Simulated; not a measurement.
# TaCuN2 (R-3m): one cell under locks on the spin (series 3), part 4 of 4

What does it cost to force the spins of TaCuN2 (R-3m) into other sizes and orders? Cell and atoms stay fixed.

DFT PBEsol+U (U_eff = 8 eV on Cu d, Ta d), plane waves, PAW, no spin–orbit coupling unless a run says so. The steps go on from the part before.

### 5 Antiferromagnetic site moments held at first, then free

input.yaml reads:

```yaml
crystal:
  lattice:
    - [1.56800068, 0.90528562, 5.81266905]
    - [-1.56800068, 0.90528562, 5.81266905]
    - [0.0, -1.81057123, 5.81266905]
  atoms:
    - { symbol: Ta, position: [0.5, 0.5, 0.5], spin: 1.0 }
    - { symbol: Cu, position: [0.0, 0.0, 0.0], spin: -1.0 }
    - { symbol: "N", position: [0.119, 0.119, 0.119] }
    - { symbol: "N", position: [0.881, 0.881, 0.881] }
basis:
  ecutwfc: 420
  ecutrho_ratio: 4
kpoints:
  mp_grid: { grid: [7, 7, 7] }
hamiltonian:
  xc: pbesol
  hubbard:
    sites:
      - { site: 0, l: d, u_eff: 8.0, starting_ns: [{ spin: up, occupation_matrix: s0up }, { spin: down, occupation_matrix: s0down }] }
      - { site: 1, l: d, u_eff: 8.0, starting_ns: [{ spin: up, occupation_matrix: s1up }, { spin: down, occupation_matrix: s1down }] }
    occupation_matrices:
      s0up:
        matrix:
          - [0.02, 0.0, 0.0, 0.0, 0.0]
          - [0.0, 0.02, 0.0, 0.0, 0.0]
          - [0.0, 0.0, 0.55867, 0.47071, 0.0]
          - [0.0, 0.0, 0.47071, 0.43133, 0.0]
          - [0.0, 0.0, 0.0, 0.0, 0.02]
      s0down:
        matrix:
          - [0.02, 0.0, 0.0, 0.0, 0.0]
          - [0.0, 0.02, 0.0, 0.0, 0.0]
          - [0.0, 0.0, 0.02, 0.0, 0.0]
          - [0.0, 0.0, 0.0, 0.02, 0.0]
          - [0.0, 0.0, 0.0, 0.0, 0.02]
      s1up:
        matrix:
          - [0.02, 0.0, 0.0, 0.0, 0.0]
          - [0.0, 0.97, 0.0, 0.0, 0.0]
          - [0.0, 0.0, 0.97, 0.0, 0.0]
          - [0.0, 0.0, 0.0, 0.97, 0.0]
          - [0.0, 0.0, 0.0, 0.0, 0.97]
      s1down:
        matrix:
          - [0.97, 0.0, 0.0, 0.0, 0.0]
          - [0.0, 0.97, 0.0, 0.0, 0.0]
          - [0.0, 0.0, 0.97, 0.0, 0.0]
          - [0.0, 0.0, 0.0, 0.97, 0.0]
          - [0.0, 0.0, 0.0, 0.0, 0.97]
    ns_hold: { iters: 8 }
scf:
  occupations: { method: gaussian, width: 0.05 }
  lower_state_search: "off"
  max_iter: 150
output:
  forces: true
  stress: true
  eigenvalues: true
  populations: true
  hubbard: { sites: [{ site: 0, l: d }, { site: 1, l: d }] }
magnetization:
  spin_polarized: true
  spin_locking: { lock_spins: true, n_iters: 12 }
```

The typed matrices put 0.97 on the chosen orbitals and 0.02 on the others, and are held for 8 cycles. The lock is temporary (n_iters 12) and is released on the way.

Started as:

```sh
$ dft run input.yaml --threads 2 --pin off --max-ram 3072MiB --backend cpu --events-out ev --progress --plain --runs-dir out
```

Output:

```text
Warning: crystal.symmetry: narrowed to the stabiliser of the occupation matrices — unitary ops 12 → 4; lowered by the specified shell (site 0, l: d); largest admitted image defect 4.4e-16, smallest excluded 4.0e-1 — at a splitting's scale: the group the occupation matrices' own texture admits
Warning: output.stress: scf.convergence.dr2_threshold = 1e-7 eV (the SCF's general default) is looser than the 4e-10 eV advised for a printed stress (1e-10 eV for each atom of the cell: 4). What an SCF threshold leaves in a stress goes as its square root, and in the free energy as the threshold itself, and one threshold admits the most on a small cell: of the crystals measured, under no hybrid functional and no lock of the moments, on runs that ended without the residual-converged pass, on stresses that held no estimate of that error, the worst erred by over 100 MPa in a component at 1e-7 eV an atom and by under 5 at 1e-10. Set scf.convergence.dr2_threshold to 4e-10 eV or tighter. The threshold is an SCF's pass mark: one that does not reach it within its budget of iterations ends unconverged, or closes short of it on a stop that the run arms, and scf.convergence.dr2_threshold's page says what that costs each kind of run
Warning: RAYON_NUM_THREADS=2 ignored (pool sized by the plan → 2); use --threads N
basis.fft_grid_basis auto: the FFT boxes are laid along the combinations [[1, 0, -1], [0, 1, -1], [0, 0, 1]] of the cell's own vectors, 3.136, 3.136 and 6.088 Å long. The dense box has 24×24×45 points. Along the cell's own vectors, as sized, it would have 45×45×45, 3.52 times as many. Of the 12 symmetry operations that the crystal satisfies within crystal.symmetry.tolerance (time reversal apart; of a slab, those that keep its plane) the dense box along the cell's own vectors carries 12, and the one as laid loses 8 of those. basis.fft_grid_basis: typed keeps the cell's own vectors: state it where this run's energies or levels are differenced outside the engine with another run's, or held beside a run that keeps those vectors.
Ta: projections on atomic orbitals take those of the free atom [Kr 4d10 4f14] 5s2 5p6 5d3 6s2, of charge +0.00 (hamiltonian.pseudopotentials.projection_atoms); the dataset's partial waves leave at most 6.0e-5 of an orbital's norm unspanned inside its sphere
Cu: projections on atomic orbitals take those of the free atom [Ne] 3s2 3p6 3d10 4s1, of charge +0.00 (hamiltonian.pseudopotentials.projection_atoms); the dataset's partial waves leave at most 2.0e-6 of an orbital's norm unspanned inside its sphere
N: projections on atomic orbitals take those of the free atom [He] 2s2 2p3, of charge +0.00 (hamiltonian.pseudopotentials.projection_atoms); the dataset's partial waves leave at most 9.3e-9 of an orbital's norm unspanned inside its sphere
Engine: dft, aarch64-unknown-linux-gnu
Pseudopotentials: kind: paw
Pseudopotential: Ta, paw, valence charge 13, recommended cutoff 420 eV (normal), Ta.paw
Pseudopotential: Cu, paw, valence charge 19, recommended cutoff 420 eV (normal), Cu.paw
Pseudopotential: N, paw, valence charge 5, recommended cutoff 420 eV (normal), N.paw
Functional definition: PBEsol
  exchange = pbesol_x
  correlation = pbesol_c
Crystal: 4 atoms, lattice volume = 49.506 Å³
Basis set: ecut = 420 eV, 973 PW (Γ), FFT grids on a1−a3, a2−a3, a3, exchange–correlation on 48×48×90 points (8 copies of the dense FFT grid, shifted against one another)
Bands: 27, of which v1, the nominal top of the filled ones, is band 21 counted from 1 (20 counted from 0)
Symmetry: 4 space group operations
k-points: 100 of 343
Non-local potential: Ta, projectors of the file, l = 0: 3, l = 1: 2, l = 2: 2, l = 3: 1
Non-local potential: Cu, projectors of the file, l = 0: 3, l = 1: 2, l = 2: 3, l = 3: 1
Non-local potential: N, projectors of the file, l = 0: 2, l = 1: 2, l = 2: 1
PAW form: soft (Blöchl's): semilocal exchange-correlation on the pseudo side does not see the compensation charge
PAW frozen core: Ta, regenerated for the run's functional, and the local potential with it (the file was generated under x = pbe(κ = 0.804, μ = 0.2195149727645171), c = pbe(β = 0.06672455060314922))
PAW frozen core: Cu, regenerated for the run's functional, and the local potential with it (the file was generated under x = pbe(κ = 0.804, μ = 0.2195149727645171), c = pbe(β = 0.06672455060314922))
PAW frozen core: N, regenerated for the run's functional, and the local potential with it (the file was generated under x = pbe(κ = 0.804, μ = 0.2195149727645171), c = pbe(β = 0.06672455060314922))
PAW one-centre angular grid: Ta, 590 points (default); XC on 64 Gauss nodes
PAW one-centre angular grid: Cu, 590 points (default); XC on 64 Gauss nodes
PAW one-centre angular grid: N, 110 points (default); XC on 64 Gauss nodes
Initial density: superposition of atomic densities (chi_scale 0.1, normalization cell, long waves kept (reshape's long-wave potential 0.09 eV rms))
Starting moments: Σ|m| = 2 μB on 2 of 4 sites
Initial wavefunctions: pseudopotential atomic-orbital guess
Functional: x = pbesol(κ = 0.804, μ = 0.12345679012345678), c = pbesol(β = 0.046)
SCF iter   1: F=—  HF=-17142.932298 eV  |F-HF|=—  |Δ(HF+E_count)|=         —  Δρ=1.13e-1 (↑1.13e-1 ↓1.07e-1)  dr2=2.03e1  dr2_m=5.05e-1  M=-0.775 μB ∫|m|=1.501 μB  β_m=0.30  ethr=3.10e-3  ⟨swp⟩=6.0  Hψ=21160  notcnv=0  defer=12
preconditioner: auto → Kerker (q_TF=auto, 2.655 Å⁻¹)  [metal: Δε(μ)=0.038 eV  Ē_g=12.006 eV  σ=0.050 eV  W_gap=0.41  n_scr=16 (ndim 8)  ℏωp=26.9 eV  f_vac=0.000  D(μ)=1.02/eV (n_scr^D=2)]
spin=Collinear: Kerker preconditioning applied to the charge; magnetization (m = ρ↑ − ρ↓) channel mixes plain (no charge-response kernel on spin).
SCF iter   2: F=—  HF=-17139.493794 eV  |F-HF|=—  |Δ(HF+E_count)|=    3.44e0  Δρ=5.52e-2 (↑5.25e-2 ↓5.52e-2)  dr2=5.23e0  dr2_m=2.28e-1  M=-0.651 μB ∫|m|=1.501 μB  β_m=0.42  ethr=3.10e-3  ⟨swp⟩=2.5  Hψ=12444  notcnv=0  defer=242
SCF iter   3: F=—  HF=-17138.549427 eV  |F-HF|=—  |Δ(HF+E_count)|=   9.44e-1  Δρ=2.63e-2 (↑2.42e-2 ↓2.63e-2)  dr2=8.85e-1  dr2_m=3.31e-2  M=-0.534 μB ∫|m|=1.609 μB  β_m=0.45  ethr=3.10e-3  ⟨swp⟩=2.1  Hψ=10512  notcnv=0  defer=242
SCF iter   4: F=—  HF=-17138.500891 eV  |F-HF|=—  |Δ(HF+E_count)|=   4.85e-2  Δρ=1.46e-2 (↑1.46e-2 ↓1.08e-2)  dr2=1.12e-1  dr2_m=2.15e-2  M=-0.489 μB ∫|m|=1.570 μB  β_m=0.60  ethr=2.11e-3  ⟨swp⟩=2.1  Hψ=9190  notcnv=0  defer=242
SCF iter   5: F=—  HF=-17138.534410 eV  |F-HF|=—  |Δ(HF+E_count)|=   3.35e-2  Δρ=3.31e-3 (↑3.21e-3 ↓3.31e-3)  dr2=2.20e-2  dr2_m=2.89e-4  M=-0.490 μB ∫|m|=1.601 μB  β_m=0.69  ethr=2.66e-4  ⟨swp⟩=2.0  Hψ=9438  notcnv=0  defer=239
SCF iter   6: F=—  HF=-17138.537120 eV  |F-HF|=—  |Δ(HF+E_count)|=   2.71e-3  Δρ=2.27e-3 (↑2.27e-3 ↓1.36e-3)  dr2=4.79e-3  dr2_m=1.42e-4  M=-0.488 μB ∫|m|=1.595 μB  β_m=0.84  ethr=5.24e-5  ⟨swp⟩=2.7  Hψ=7929  notcnv=0  defer=239
SCF iter   7: F=—  HF=-17138.535168 eV  |F-HF|=—  |Δ(HF+E_count)|=   1.95e-3  Δρ=5.48e-4 (↑5.48e-4 ↓2.78e-4)  dr2=3.81e-4  dr2_m=1.88e-5  M=-0.489 μB ∫|m|=1.599 μB  β_m=0.92  ethr=1.14e-5  ⟨swp⟩=2.2  Hψ=7091  notcnv=0  defer=239
SCF iter   8: F=—  HF=-17138.534395 eV  |F-HF|=—  |Δ(HF+E_count)|=   7.73e-4  Δρ=5.91e-4 (↑5.91e-4 ↓1.22e-4)  dr2=3.04e-4  dr2_m=3.22e-5  M=-0.489 μB ∫|m|=1.599 μB  β_m=0.95  ethr=9.07e-7  ⟨swp⟩=2.0  Hψ=6409  notcnv=0  defer=239
SCF iter   9: F=—  HF=-17138.534347 eV  |F-HF|=—  |Δ(HF+E_count)|=   4.85e-5  Δρ=7.76e-5 (↑7.76e-5 ↓3.72e-5)  dr2=8.53e-6  dr2_m=5.64e-7  M=-0.489 μB ∫|m|=1.596 μB  β_m=0.95  ethr=7.24e-7  ⟨swp⟩=2.3  Hψ=6593  notcnv=0  defer=239
Mixer restart at iter 9: flushing history
[... 8 lines left out ...]
magnetisation lock released at iteration 16: constraint 0 (per_site) let go, since its release ramp ended; its penalty field is off from this iteration on; site 0, the furthest off its target of the 2 held (judged on the first density named): moment +0.129 μB on the last held iteration's output density (held at 0.33 of λ) and +0.244 μB on this iteration's input density, against a target of +1.000 μB
[... 5 lines left out ...]
SCF iter  22: F=—  HF=-17144.147673 eV  |F-HF|=—  |Δ(HF+E_count)|=   9.94e-5  Δρ=2.59e-4 (↑1.92e-4 ↓2.59e-4)  dr2=2.17e-5  dr2_m=1.85e-5  M=0.000 μB ∫|m|=0.009 μB  β_m=0.93  ethr=3.48e-7  ⟨swp⟩=2.0  Hψ=7328  notcnv=0  defer=298
SCF iter  23: F=—  HF=-17144.147713 eV  |F-HF|=—  |Δ(HF+E_count)|=   4.07e-5  Δρ=7.63e-5 (↑4.90e-5 ↓7.63e-5)  dr2=4.38e-6  dr2_m=3.65e-7  M=0.000 μB ∫|m|=0.001 μB  β_m=0.97  ethr=5.16e-8  ⟨swp⟩=3.1  Hψ=10316  notcnv=0  defer=298
SCF iter  24: F=—  HF=-17144.147713 eV  |F-HF|=—  |Δ(HF+E_count)|=   1.11e-7  Δρ=1.98e-5 (↑1.98e-5 ↓1.43e-5)  dr2=4.76e-7  dr2_m=1.62e-8  M=0.000 μB ∫|m|=0.000 μB  β_m=0.98  ethr=1.04e-8  ⟨swp⟩=2.0  Hψ=8537  notcnv=0  defer=298
iter 25 did not close the SCF: its close was put off for a magnetic moment that had not settled (scf_convergence_deferred on its scf_iter line)
SCF iter  25: F=-17144.147713 eV  HF=-17144.147713 eV  |F-HF|=5.42e-8  |Δ(HF+E_count)|=   4.75e-8  Δρ=3.93e-6 (↑3.93e-6 ↓3.21e-6)  dr2=6.56e-8  dr2_m=6.59e-10  M=0.000 μB ∫|m|=0.000 μB  β_m=0.99  ethr=2.38e-10  ⟨swp⟩=9.1  Hψ=23798  notcnv=0
iter 26 did not close the SCF: its close was put off for a magnetic moment that had not settled (scf_convergence_deferred on its scf_iter line)
SCF iter  26: F=-17144.147713 eV  HF=-17144.147713 eV  |F-HF|=7.58e-9  |Δ(HF+E_count)|=   1.09e-8  Δρ=1.29e-6 (↑1.29e-6 ↓1.26e-6)  dr2=8.55e-9  dr2_m=1.30e-10  M=0.000 μB ∫|m|=0.000 μB  β_m=1.00  ethr=1.56e-10  ⟨swp⟩=2.1  Hψ=16865  notcnv=0
iter 27 did not close the SCF: its close was put off for a magnetic moment that had not settled (scf_convergence_deferred on its scf_iter line)
SCF iter  27: F=-17144.147713 eV  HF=-17144.147713 eV  |F-HF|=5.94e-9  |Δ(HF+E_count)|=   1.09e-9  Δρ=1.68e-6 (↑1.20e-6 ↓1.68e-6)  dr2=3.64e-9  dr2_m=4.89e-11  M=0.000 μB ∫|m|=0.000 μB  β_m=0.86  ethr=2.03e-11  ⟨swp⟩=1.8  Hψ=15796  notcnv=0
SCF iter  28: F=-17144.147713 eV  HF=-17144.147713 eV  |F-HF|=1.09e-11  |Δ(HF+E_count)|=   1.27e-9  Δρ=1.90e-7 (↑1.90e-7 ↓1.87e-7)  dr2=8.87e-11  dr2_m=3.79e-12  M=0.000 μB ∫|m|=0.000 μB  ethr=8.67e-12  ⟨swp⟩=1.1  Hψ=15039  notcnv=0
WARN: the starting moments were not kept: the SCF closed with an absolute magnetisation of 4.8e-6 μB, where they sum to 2 μB in size (2 sites). That is at most 0.1 of that sum. Measured as dr2_m measures the in/out step, that magnetisation stands 4.2e-12 eV from none, at or under the dr2_threshold of 1.0e-7 eV: it is no larger than a step whose dr2_m would equal this threshold. The system may hold no moment; this SCF shows only that its start led to no more than that. This run's magnetisation lock (magnetization.spin_locking) is set to have let go 3 iterations behind its n_iters, or sooner where its dr2_threshold is set and met; what is reported is the state after the release (see magnetization.spin_locking.decay_iters).
WARN: hamiltonian.hubbard: on 2 of 4 specified blocks the occupation matrix of this SCF's result fails the test of the specified filling. At site 0 ↑ (sites count from 0 in the list of atoms of the cell that this SCF solves) the least filled combination of the orbitals specified full has occupation 0.420, and the fullest combination of the orbitals specified empty has occupation 0.420; the filling counts as kept where the first is at least 0.75 and exceeds the second by more than 0.25. The same holds at site 1 ↑. The state of this SCF's result may not hold the specified filling, though these bounds can also misjudge a state that does. This warning does not say which state is lower in energy, or whether the specified filling is a self-consistent state at all; see hamiltonian.hubbard.sites[].starting_ns, Limitations, and scf.initial_density.shell_occupations in the input reference
SCF 1 converged in 28 iterations: F = -17144.147713 eV  dr2 = 8.87e-11
SCF converged after 28 iterations
Magnetization: 0.0000 μB (21.0000 up, 21.0000 down)
Absolute magnetization: 0.0000 μB (∫|ρ↑−ρ↓|, with the PAW one-centre terms)
Spin contamination: 0.0000 ħ² per cell (⟨S²⟩ above its minimum at these occupations)
Per-site moments (μB) at R_I (Å): [(-7.18951310060362e-7, 0.8218052957907437), (-1.2243446794456148e-7, 0.8559881759756249), (1.0088412736742735e-6, 0.8218052957907439), (1.0088412737289598e-6, 0.8218052957907437)]
--- Magnetisation constraints (ε_frz = 1.0e-4 eV) ---
  site  kind      target   achieved (μB)  |Δ|max (μB)  g (eV/μB)  λ_eff  esc  ok  flags
  0     per_site  +1.0000  -0.0000        1.00e0       -0.00e0    0.000  0    —   released
  1     per_site  -1.0000  -0.0000        1.00e0       +0.00e0    0.000  0    —   released
Free energy (F): -17144.147713 eV
Harris-Foulkes:  -17144.147713 eV  (|F-HF|=1.09e-11)
Internal energy: -17144.147713 eV  (E = F + TS)
E sigma→0 (E₀):  -17144.147713 eV
Fermi energy:    13.424548 eV
--- Per-component energies (eV) ---
  E_band       = -589.824668
  E_kinetic    = 937.333805
  E_local      = -6095.092310  (includes V_loc(G=0)·N_el)
  E_nonlocal   = 517.158936
  E_hartree    = 2592.589153
  E_xc         = -424.563144
  E_vxc        = -470.395336  (∫ρ·V_xc dr)
  E_hubbard    = 8.326091  (on-site DFT+U / exact-exchange correction)
  E_vhub       = -34.442735  (the Hubbard potential's part of the band-sum identity)
  E_paw        = -10158.815190  (= ΣΔE_a)
  E_vpaw       = -629.565662  (= ΣTr[D̂ρ^β])
  E_aug_tail   = 0.000501  (compensation charges beyond the density's cutoff)
  E_ewald      = -4521.561603
  E_core_change = 0.476046  (= ΣΔE_core)
  E_smearing   = -0.000000  (= −TS)
  E_closure    = -0.000000  (closes the sum)
  Σ components = -17144.147713   (vs F -17144.147713, Δ=0.00e0)
--- Specified on-site occupations, and those of the state reported ---
  electrons in the specified blocks: 9.9000 specified, 12.7737 found
  site 1 (l=d) ↑: largest change of an orbital's occupation 0.9250; electrons 3.9000 specified, 4.9317 found; spectral distance 0.9266
  site 0 (l=d) ↑: largest change of an orbital's occupation 0.5501; electrons 1.0500 specified, 1.4551 found; spectral distance 0.7524
  site 0 (l=d) ↓: largest change of an orbital's occupation 0.3999; electrons 0.1000 specified, 1.4551 found; spectral distance 0.6507
  site 1 (l=d) ↓: largest change of an orbital's occupation 0.0272; electrons 4.8500 specified, 4.9317 found; spectral distance 0.0589
--- Forces (eV/Å), atoms counted from 1 ---
  atom   1  Ta     0.00000000     0.00000000     0.00000000
  atom   2  Cu     0.00000000     0.00000000     0.00000000
  atom   3  N      0.00000000    -0.00000077    -6.11398479
  atom   4  N      0.00000000     0.00000077     6.11398479
  max |Σ_I F_I| component: 0.00e0 eV/Å
--- Stress (GPa, compression-positive) ---
       34.398000       0.000000       0.000000
        0.000000      34.398014      -0.000008
        0.000000      -0.000008      10.284923
  P = ⅓ Tr σ = 26.3603 GPa (263.603 kbar)
--- Band table (eV; the first three rows and the last of 200) ---
  k-point 0 ↑: bands = ["-97.2893", "-56.4457", "-54.8832", "-54.8832", "-54.8158", "-23.1449", "-22.7693", "-22.7693", "-3.9070", "0.2769", "6.1273", "6.3385", "6.3385", "7.8885", "7.9900", "7.9900", "8.4668", "8.4668", "10.4544", "12.4329", "12.4329", "14.3029", "15.7039", "15.7039", "17.8364", "20.7164", "22.8255"]
  k-point 1 ↑: bands = ["-97.2893", "-56.4439", "-54.8843", "-54.8835", "-54.8156", "-23.1224", "-22.9097", "-22.7993", "-3.4430", "-0.1181", "6.3855", "6.4435", "6.6523", "7.8896", "8.0836", "8.1591", "8.4683", "8.4724", "10.7820", "11.4417", "11.8300", "14.5506", "16.0808", "16.5340", "18.0894", "20.1819", "22.9972"]
  k-point 2 ↑: bands = ["-97.2901", "-56.4297", "-54.8867", "-54.8842", "-54.8152", "-23.2212", "-23.0732", "-22.8670", "-2.3715", "-0.7684", "6.6484", "6.8320", "7.3492", "7.6894", "8.2193", "8.3017", "8.4679", "8.9992", "9.5228", "11.1193", "12.0620", "15.0386", "16.4804", "17.5939", "17.8317", "19.7015", "21.5249"]
  k-point 99 ↓: bands = ["-97.2912", "-56.4427", "-54.8844", "-54.8835", "-54.8154", "-23.1230", "-22.9094", "-22.7993", "-3.3371", "-0.3651", "6.3086", "6.7919", "7.6655", "7.8902", "8.0686", "8.0849", "8.1221", "8.1731", "9.6709", "11.4489", "12.0640", "14.7836", "16.5259", "16.8212", "17.9317", "20.5387", "21.2659"]
Occupation matrices written to <dir>
--- Löwdin populations: 4 sites ---
  site symbol       q [e]    m [muB]
     0     Ta     11.3626    -0.0000
     1     Cu     18.5568     0.0000
     2      N      5.9475     0.0000
     3      N      5.9475     0.0000
  spilling = 0.004418 (of n_electrons = 42.000000)
--- Occupation matrices: 2 shells (run DFT+U table (all-electron-ortho-atomic); ε = 1.97e-4) ---
  Ta0 d_5D: site group D3d (-3m)
  Ta0 d_5D up     Tr n = 1.4551  λ = 0.183 0.216 0.216 0.420 0.420  [z2 1.00 A1g(1.00) | 2× x2-y2 0.28 Eg(1.00) | 2× yz 0.28 Eg(1.00)]
  Ta0 d_5D dn     Tr n = 1.4551  λ = 0.183 0.216 0.216 0.420 0.420  [z2 1.00 A1g(1.00) | 2× xy 0.28 Eg(1.00) | 2× xz 0.28 Eg(1.00)]
  specified occupation → Ta0 d_5D up: matrix, ‖Δ‖_F = 0.7524, Tr Δ = -0.4051, displaced = 0.7527, d_λ = 0.7524; orbital distance = 0.7071
  specified occupation → Ta0 d_5D dn: matrix, ‖Δ‖_F = 0.6507, Tr Δ = -1.3551, displaced = 0.6776, d_λ = 0.6507; orbital distance = 0.0000
  Cu1 d_3D: site group D3d (-3m)
  Cu1 d_3D up     Tr n = 4.9317  λ = 0.945 0.996 0.996 0.997 0.997  [z2 1.00 A1g(1.00) | 2× x2-y2 0.37 Eg(1.00) | 2× yz 0.37 Eg(1.00)]
  Cu1 d_3D dn     Tr n = 4.9317  λ = 0.945 0.996 0.996 0.997 0.997  [z2 1.00 A1g(1.00) | 2× xy 0.37 Eg(1.00) | 2× xz 0.37 Eg(1.00)]
  specified occupation → Cu1 d_3D up: matrix, ‖Δ‖_F = 0.9266, Tr Δ = -1.0317, displaced = 0.5159, d_λ = 0.9266; orbital distance = 0.0000
  specified occupation → Cu1 d_3D dn: matrix, ‖Δ‖_F = 0.0589, Tr Δ = -0.0817, displaced = 0.0659, d_λ = 0.0589; orbital distance = 0.0000
  Tr n, λ and their labels are of the run-group-symmetrised matrices; stabiliser: 24 of 24 elements of G0×{1,Θ} (closed), max defect 2.2e-6 at τ = 4.2e-5
```

Wall time 26 s (2 threads of Arm Neoverse V2, shared host); peak memory 0.65 GiB.

It ends with a gap on the mesh of 1.51 eV, pressure 26.4 GPa, no moment over 0.05 μB in any sphere, largest force component 6.11 eV/Å, 4 symmetry operations imposed. The program reports that the typed filling wasn't kept.

The shells' filling, with natural orbitals sorted by occupation:

| shell | channel | electrons | over 0.8 | 0.2 to 0.8 | under 0.2 |
| --- | --- | --- | --- | --- | --- |
| Ta 5d (atom 1) | up | 1.46 | 0 | 4 | 1 |
| Ta 5d (atom 1) | down | 1.46 | 0 | 4 | 1 |
| Cu 3d (atom 2) | up | 4.93 | 5 | 0 | 0 |
| Cu 3d (atom 2) | down | 4.93 | 5 | 0 | 0 |

### 6 Results

This closing draws on all 4 parts.

Energies count from the lowest free state and have the smearing extrapolated to zero; for held moments they are taken at the target, with the constraint's term.

| start | energy (meV/atom) | gap (eV) | pressure (GPa) | largest moment (μB) | SCF cycles | time |
| --- | --- | --- | --- | --- | --- | --- |
| ferromagnetic start, free, symmetry kept, no search (earlier series) | 0.0 | 1.51 | 26.4 | 0.00 | 17 | 8.3 s |
| antiferromagnetic site moments held at first, then free | 0.0 | 1.51 | 26.4 | 0.00 | 28 | 26 s |
| ferrimagnetic site moments held at first, then free | 0.0 | 1.51 | 26.4 | 0.00 | 30 | 12 s |
| total moment locked, 1.80 μB per cell [held] | 508.7 | metal | 34.9 | 0.32 | 30 | 31 s |
| site moments held (series factor 0.6; the input gives the size) [held] | 663.2 | metal | 29.6 | 0.61 | 64 | 22 s |

The 3 free runs end within about 1 meV/atom of each other. So large a U on a 4d or 5d shell is far over usual values; moments found here can be its artefacts. The cheapest of the held states, «total moment locked, 1.80 μB per cell», lies +509 meV/atom from the lowest free state; part of that can come from another filling of the orbitals. Forces are 5.2 eV/Å or more in the runs compared: the fixed geometry is far from relaxed. The lowest state found need not be the ground state, and the geometry wasn't relaxed for any of them. Spin–orbit coupling is left out.
